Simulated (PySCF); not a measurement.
# O3Si3: levels of theory, part 2 of 4

Aim: for O3Si3, compare levels of theory; the runs are relaxation and vibrations and intensities.

PySCF 2.14.0; relaxation, pbe, def2-tzvp, and further levels as typed in the inputs.

## (3) Vibrations and intensities: vibrations and intensities, pbe, def2-tzvp

It takes the final geometry of step 2.

The input, run.py:

```python
from pyscf import gto, dft
from pyscf.hessian import thermo
import numpy as np
mol = gto.M(atom="mol.xyz", basis="def2-tzvp", verbose=4)
mf = dft.RKS(mol, xc="pbe").density_fit().run(conv_tol=1e-9)
mol.verbose = 0; x = mol.atom_coords(); n = x.size; h = np.zeros((n, n + 3))
def point(d):
    m = mol.set_geom_(x + d.reshape(-1, 3), unit="Bohr", inplace=False); s = dft.RKS(m, xc="pbe").density_fit()
    s.grids.level = 4
    s.run(mf.make_rdm1(), conv_tol=1e-10); g = s.nuc_grad_method(); g.grid_response = True
    return np.append(g.kernel(), s.dip_moment(unit="AU", verbose=0))
for k in range(n): d = np.zeros(n); d[k] = 0.01; h[k] = (point(d) - point(-d)) / 0.02
H = (h[:, :n] + h[:, :n].T) / 2
f = thermo.harmonic_analysis(mol, H.reshape(mol.natm, 3, mol.natm, 3).transpose(0, 2, 1, 3))
print("harmonic vibrations: frequency (1/cm), infrared intensity (km/mol)")
for w, q in zip(f["freq_wavenumber"], f["norm_mode"]): t = q.ravel() @ h[:, n:]; print(f"  {w.real - w.imag:9.2f} {974.88 * t @ t:9.2f}")
```

On the command line:

```bash
$ python run.py
```

Standard output:

```text
[INPUT] num. atoms = 6
[INPUT] num. electrons = 66
[INPUT] charge = 0
[INPUT] spin (= nelec alpha-beta = 2S) = 0
[INPUT] symmetry False subgroup None
[INPUT] Mole.unit = angstrom
[INPUT] Symbol           X                Y                Z      unit          X                Y                Z       unit  Magmom
[INPUT]  1 Si     1.756416110000   0.001112850000  -0.017846250000 AA    3.319145408674   0.002102981718  -0.033724524851 Bohr   0.0
[INPUT]  2 O      0.690129130000   1.308529960000  -0.004090740000 AA    1.304155046284   2.472763250188  -0.007730378247 Bohr   0.0
[INPUT]  3 Si    -0.982082200000   1.542385240000   0.000422740000 AA   -1.855866389810   2.914685682172   0.000798862822 Bohr   0.0
[INPUT]  4 O     -1.581460060000  -0.034772550000   0.022231310000 AA   -2.988526390338  -0.065710596153   0.042011087290 Bohr   0.0
[INPUT]  5 Si    -0.947416960000  -1.599758880000   0.031814100000 AA   -1.790358580168  -3.023106148541   0.060119935900 Bohr   0.0
[INPUT]  6 O      0.717848090000  -1.330248060000  -0.002727140000 AA    1.356536289142  -2.513804511134  -0.005153547703 Bohr   0.0

nuclear repulsion = 401.458170012808
number of shells = 72
number of NR pGTOs = 327
number of NR cGTOs = 204
basis = def2-tzvp
ecp = {}

******** <class 'pyscf.df.df_jk.DFRKS'> ********
method = DFRKS
initial guess = minao
damping factor = 0
level_shift factor = 0
DIIS = <class 'pyscf.scf.diis.CDIIS'>
diis_start_cycle = 1
diis_space = 8
diis_damp = 0
SCF conv_tol = 1e-09
SCF conv_tol_grad = None
SCF max_cycles = 50
direct_scf = False
XC library pyscf.dft.libxc version 7.0.0
    S. Lehtola, C. Steigemann, M. J.T. Oliveira, and M. A.L. Marques.,  SoftwareX 7, 1–5 (2018)
XC functionals = pbe
    J. P. Perdew, K. Burke, and M. Ernzerhof.,  Phys. Rev. Lett. 77, 3865 (1996)
    J. P. Perdew, K. Burke, and M. Ernzerhof.,  Phys. Rev. Lett. 78, 1396 (1997)
    J. P. Perdew, K. Burke, and M. Ernzerhof.,  Phys. Rev. Lett. 77, 3865 (1996)
    J. P. Perdew, K. Burke, and M. Ernzerhof.,  Phys. Rev. Lett. 78, 1396 (1997)
radial grids:
    Treutler-Ahlrichs [JCP 102, 346 (1995); DOI:10.1063/1.469408] (M4) radial grids

becke partition: Becke, JCP 88, 2547 (1988); DOI:10.1063/1.454033
pruning grids: <function nwchem_prune at 0xfbdf0df242c0>
grids dens level: 3
symmetrized grids: False
atomic radii adjust function: <function treutler_atomic_radii_adjust at 0xfbdf0df24900>
small_rho_cutoff = 0
Set gradient conv threshold to 3.16228e-05
Initial guess from minao.
tot grids = 99792
init E= -1094.33941457561
  HOMO = -0.250175666176769  LUMO = -0.114857291966692  gap/eV = 3.68220
cycle= 1 E= -1093.38231011604  delta_E= 0.957  |g|= 1.55  |ddm|= 2.33
  HOMO = -0.0601513457212339  LUMO = -0.0423249194693606  gap/eV = 0.48508
cycle= 2 E= -1089.82807823954  delta_E= 3.55  |g|= 4.11  |ddm|= 2.97
  HOMO = -0.232069484629374  LUMO = -0.125602129552515  gap/eV = 2.89712
cycle= 3 E= -1093.77969068155  delta_E= -3.95  |g|= 0.292  |ddm|= 2.63
  HOMO = -0.219301146168437  LUMO = -0.102402861493411  gap/eV = 3.18096
cycle= 4 E= -1093.80116812232  delta_E= -0.0215  |g|= 0.121  |ddm|= 0.489
  HOMO = -0.222747118981559  LUMO = -0.110132521873714  gap/eV = 3.06440
cycle= 5 E= -1093.80489401922  delta_E= -0.00373  |g|= 0.0219  |ddm|= 0.134
  HOMO = -0.222108481889416  LUMO = -0.109733883919948  gap/eV = 3.05787
cycle= 6 E= -1093.80499717127  delta_E= -0.000103  |g|= 0.00365  |ddm|= 0.018
  HOMO = -0.222284873818289  LUMO = -0.109793360153284  gap/eV = 3.06105
cycle= 7 E= -1093.80499620393  delta_E= 9.67e-07  |g|= 0.00436  |ddm|= 0.00401
  HOMO = -0.222347915829629  LUMO = -0.109817044110091  gap/eV = 3.06212
cycle= 8 E= -1093.80499981512  delta_E= -3.61e-06  |g|= 0.000178  |ddm|= 0.0022
  HOMO = -0.222346800042988  LUMO = -0.109820169048849  gap/eV = 3.06201
cycle= 9 E= -1093.80499982019  delta_E= -5.07e-09  |g|= 8.84e-05  |ddm|= 0.000277
  HOMO = -0.222346968547674  LUMO = -0.109819870297204  gap/eV = 3.06202
cycle= 10 E= -1093.80499982332  delta_E= -3.13e-09  |g|= 2.37e-05  |ddm|= 0.000154
  HOMO = -0.222347236062636  LUMO = -0.109819722377631  gap/eV = 3.06203
cycle= 11 E= -1093.80499982348  delta_E= -1.6e-10  |g|= 9.73e-06  |ddm|= 3.65e-05
  HOMO = -0.222347232663655  LUMO = -0.109819848716245  gap/eV = 3.06203
Extra cycle  E= -1093.8049998234  delta_E= 8.3e-11  |g|= 1.77e-05  |ddm|= 3.66e-05
converged SCF energy = -1093.8049998234
harmonic vibrations: frequency (1/cm), infrared intensity (km/mol)
      83.70      0.00
      84.05      0.00
     198.26      0.47
     289.98     15.28
     290.06     15.36
     492.89      0.00
     562.49      0.00
     599.14     20.11
     599.33     20.00
     715.12      0.00
     928.39    677.87
     928.69    677.95
```

Wall time 18 min (2 threads of Arm Neoverse V1, shared host).

Harmonic frequencies from the force constants, with isotope-averaged masses (PySCF's default) and rigid motions projected out (i: imaginary):

```csv
mode,cm⁻¹,IR (km/mol)
1,84,0.0
2,84,0.0
3,198,0.5
4,290,15.3
5,290,15.4
6,493,0.0
7,562,0.0
8,599,20.1
9,599,20.0
10,715,0.0
11,928,677.9
12,929,678.0
```

[end of part 2 of 4]
